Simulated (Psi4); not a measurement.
**HBr (hydrogen bromide): B3LYP/cc-pVTZ**

Aim: the vertical ionisation energy of HBr (hydrogen bromide) at B3LYP/cc-pVTZ, from 2 runs. 

The calculation is run with Psi4 1.11.

**Measured values to compare with.**

From NIST CCCBDB, for the gas: dipole moment 0.83 D.

The runs below are set against these values where they give the same quantity.

## Step 1: The molecule

HBr: 2 atoms, total charge 0, spin state singlet. As SMILES, `Br`. The shape is that of a PBE0-D4/def2-TZVP optimisation.

Bond lengths: Br1–H2 1.420 Å.

## Step 2: The energy at B3LYP/cc-pVTZ

Input file job.py:

```python
import psi4

psi4.set_memory('2200 MB')
psi4.set_num_threads(1)
psi4.set_output_file('output.dat', False)

mol = psi4.geometry("""
Br
H 1 1.420474
symmetry c1
""")

options = {'basis': 'cc-pVTZ', 'puream': True, 'e_convergence': 1e-09, 'd_convergence': 1e-08, 'scf_type': 'pk', 'dft_radial_points': 99, 'dft_spherical_points': 590}
psi4.set_options(options)

result, w = psi4.energy('b3lyp', return_wfn=True)
psi4.oeprop(w, 'WIBERG_LOWDIN_INDICES', 'DIPOLE', 'LOWDIN_CHARGES', title='B3LYP')
print('E =', round(result, 9))
for k, v in sorted(psi4.core.scalar_variables().items()):
    print(f'{k:45s} {v:18.10f}')
```

On the command line:

```bash
$ python job.py
```

output.dat:

```text
[...]
  Running in c1 symmetry.
[...]
  Nuclear repulsion =   13.038747892217669
[...]
  Multiplicity = 1
[...]
  Nalpha       = 18
  Nbeta        = 18
[...]
    Number of basis functions: 57
[...]
   @RKS iter   1: -2574.56255606992045   -1.21766e+00   2.07249e-02 DIIS/ADIIS
[...]
   @RKS iter   9: -2574.83619522425852   -2.27374e-12   1.80713e-09 DIIS
[...]
    Orbital Energies [Eh]
    ---------------------
    Doubly Occupied:
       1A   -482.874061     2A    -62.522647     3A    -56.338564
       4A    -56.335195     5A    -56.335195     6A     -8.711766
       7A     -6.540506     8A     -6.529259     9A     -6.529259
      10A     -2.656120    11A     -2.652454    12A     -2.652454
      13A     -2.643546    14A     -2.643546    15A     -0.800106
      16A     -0.449314    17A     -0.311965    18A     -0.311965
[...]
  @RKS Final Energy: -2574.83619522425852
   => Energetics <=
    Nuclear Repulsion Energy =             13.0387478922176694
    One-Electron Energy =               -3608.3678153107639446
    Two-Electron Energy =                1094.2065405652340360
    DFT Exchange-Correlation Energy =     -73.7136683709465785
    Empirical Dispersion Energy =           0.0000000000000000
    VV10 Nonlocal Energy =                  0.0000000000000000
    Total Energy =                      -2574.8361952242589723
[...]
 Multipole Moments:
 ------------------------------------------------------------------------------------
     Multipole            Electronic (a.u.)      Nuclear  (a.u.)        Total (a.u.)
 ------------------------------------------------------------------------------------
 L = 1.  Multiply by 2.5417464519 to convert [e a0] to [Debye]
 Dipole X            :          0.0000000            0.0000000            0.0000000
 Dipole Y            :         -0.0000000            0.0000000           -0.0000000
 Dipole Z            :         -1.1027035            1.4657920            0.3630885
 Magnitude           :                                                    0.3630885
[...]
```

On the terminal:

```text
E = -2574.836195224
CURRENT ENERGY                                  -2574.8361952243
CURRENT REFERENCE ENERGY                        -2574.8361952243
DD SOLVATION ENERGY                                 0.0000000000
DFT FUNCTIONAL TOTAL ENERGY                     -2574.8361952243
DFT TOTAL ENERGY                                -2574.8361952243
DFT VV10 ENERGY                                     0.0000000000
DFT XC ENERGY                                     -73.7136683709
GRID ELECTRONS ALPHA                               17.9999999992
GRID ELECTRONS BETA                                17.9999999992
GRID ELECTRONS TOTAL                               35.9999999984
NUCLEAR REPULSION ENERGY                           13.0387478922
ONE-ELECTRON ENERGY                             -3608.3678153108
PCM POLARIZATION ENERGY                             0.0000000000
PE ENERGY                                           0.0000000000
SCF ITERATION ENERGY                            -2574.8361952243
SCF ITERATIONS                                      9.0000000000
SCF TOTAL ENERGY                                -2574.8361952243
TWO-ELECTRON ENERGY                              1094.2065405652
XC GRID RADIAL POINTS                              99.0000000000
XC GRID SPHERICAL POINTS                          590.0000000000
XC GRID TOTAL POINTS                           109098.0000000000
```

It took 22 s on 1 thread of Intel Xeon at 2.70GHz, shared host; peak memory 1.2 GiB.

## Step 3: The doublet cation: energy and gradient at UB3LYP/cc-pVTZ

Input file job.json:

```json
{
 "schema_name": "qcschema_input",
 "schema_version": 1,
 "molecule": {
  "schema_name": "qcschema_molecule",
  "schema_version": 2,
  "symbols": ["Br", "H"],
  "geometry": [-1.13992059, 0.41188471, -0.57646095, 1.13992059, -0.41188471, 0.57646095],
  "molecular_charge": 1,
  "molecular_multiplicity": 2,
  "fix_symmetry": "c1",
  "fix_com": true,
  "fix_orientation": true
 },
 "driver": "gradient",
 "model": {
  "method": "b3lyp",
  "basis": "cc-pVTZ"
 },
 "keywords": {
  "reference": "uks",
  "puream": true,
  "e_convergence": 1e-09,
  "d_convergence": 1e-08,
  "scf_type": "pk",
  "dft_radial_points": 99,
  "dft_spherical_points": 590,
  "maxiter": 100
 }
}
```

On the command line:

```bash
$ psi4 --qcschema job.json -n 1 --memory 2200MB
```

stdout:

```text
[...]
  Running in c1 symmetry.
[...]
  Nuclear repulsion =   13.038750043586015
[...]
  Multiplicity = 2
[...]
  Nalpha       = 18
  Nbeta        = 17
[...]
    Number of basis functions: 57
[...]
   @UKS iter   1: -2574.24365424615280   -8.98759e-01   1.79217e-02 DIIS/ADIIS
[...]
   @UKS iter  10: -2574.40255715237754   -3.18323e-12   4.49777e-09 DIIS
[...]
   @S^2 Observed:                7.526328813E-01
[...]
    Orbital Energies [Eh]
    ---------------------
    Alpha Occupied:
       1A   -483.273147     2A    -62.918129     3A    -56.737081
       4A    -56.732372     5A    -56.728765     6A     -9.106675
       7A     -6.939637     8A     -6.928227     9A     -6.916293
      10A     -3.054261    11A     -3.052934    12A     -3.043425
      13A     -3.035681    14A     -3.034376    15A     -1.176395
      16A     -0.785400    17A     -0.702789    18A     -0.652702
    Alpha Virtual:
      19A     -0.304461    20A     -0.093538    21A     -0.027598
      22A     -0.014256    23A     -0.011910    24A     -0.003350
      25A      0.007497    26A      0.024205    27A      0.025930
[...]
  @UKS Final Energy: -2574.40255715237754
   => Energetics <=
    Nuclear Repulsion Energy =             13.0387500435860151
    One-Electron Energy =               -3594.5459882648447092
    Two-Electron Energy =                1080.5665167295139781
    DFT Exchange-Correlation Energy =     -73.4618356606324738
    Empirical Dispersion Energy =           0.0000000000000000
    VV10 Nonlocal Energy =                  0.0000000000000000
    Total Energy =                      -2574.4025571523770850
[...]
 Multipole Moments:
 ------------------------------------------------------------------------------------
     Multipole            Electronic (a.u.)      Nuclear  (a.u.)        Total (a.u.)
 ------------------------------------------------------------------------------------
 L = 1.  Multiply by 2.5417464519 to convert [e a0] to [Debye]
 Dipole X            :         38.1435945          -38.7573001           -0.6137056
 Dipole Y            :        -13.7823314           14.0040801            0.2217487
 Dipole Z            :         19.2893197          -19.5996723           -0.3103526
 Magnitude           :                                                    0.7225827
[...]
  -Total Gradient:
     Atom            X                  Y                   Z
    ------   -----------------  -----------------  -----------------
       1        0.015249193620    -0.005509953768     0.007711558806
       2       -0.015249175481     0.005509947163    -0.007711549613
[...]
```

The result, in JSON:

```text
{
 "driver": "gradient",
 "model": {
  "method": "b3lyp",
  "basis": "cc-pVTZ"
 },
 "success": true,
 "return_result": [0.01524919361978791, -0.005509953768365945, 0.007711558805674368, -0.015249175481148541, 0.0055099471628536414, -0.007711549612907556],
 "properties": {
  "calcinfo_nbasis": 57,
  "calcinfo_nmo": 57,
  "calcinfo_nalpha": 18,
  "calcinfo_nbeta": 17,
  "calcinfo_natom": 2,
  "nuclear_repulsion_energy": 13.038750043586015,
  "return_energy": -2574.4025571523775,
  "return_gradient": [0.01524919361978791, -0.005509953768365945, 0.007711558805674368, -0.015249175481148541, 0.0055099471628536414, -0.007711549612907556],
  "scf_one_electron_energy": -3594.5459882648447,
  "scf_two_electron_energy": 1080.566516729514,
  "scf_xc_energy": -73.46183566063247,
  "scf_dipole_moment": [-0.6137055782738585, 0.221748730876703, -0.3103525840094612],
  "scf_total_energy": -2574.4025571523775,
  "scf_total_gradient": [0.01524919361978791, -0.005509953768365945, 0.007711558805674368, -0.015249175481148541, 0.0055099471628536414, -0.007711549612907556],
  "scf_iterations": 10
 }
}
```

Run time: 59 s. Hardware: 1 thread of Intel Xeon at 2.70GHz, shared host; peak memory 1.2 GiB.

## Step 4: Summary of results

Level: B3LYP/cc-pVTZ.

| quantity | value |
| --- | --- |
| singlet HBr: total energy | -2574.83620 Eh |
| singlet HBr: dipole moment | 0.92 D |
| singlet HBr: HOMO energy | -8.49 eV |
| singlet HBr: LUMO energy | -0.56 eV |
| singlet HBr: HOMO–LUMO gap | 7.93 eV |
| doublet cation: total energy | -2574.40256 Eh |
| doublet cation: HOMO energy (highest over α and β) | -17.37 eV |
| doublet cation: LUMO energy (lowest over α and β) | -15.15 eV |
| doublet cation: ⟨S²⟩ | 0.753 |
| doublet cation: largest force on an atom | 0.923 eV/Å |
| vertical ionisation energy (to the doublet cation) | 11.800 eV |

In words: The vertical ionisation energy comes to 11.80 eV (272 kcal/mol). −ε(HOMO) before ionisation, 8.49 eV, is 3.31 eV below this ionisation energy. At B3LYP/cc-pVTZ: Experiment gives 0.83 D for the dipole moment (NIST CCCBDB), so the computed value is 0.09 D (11 %) too high.
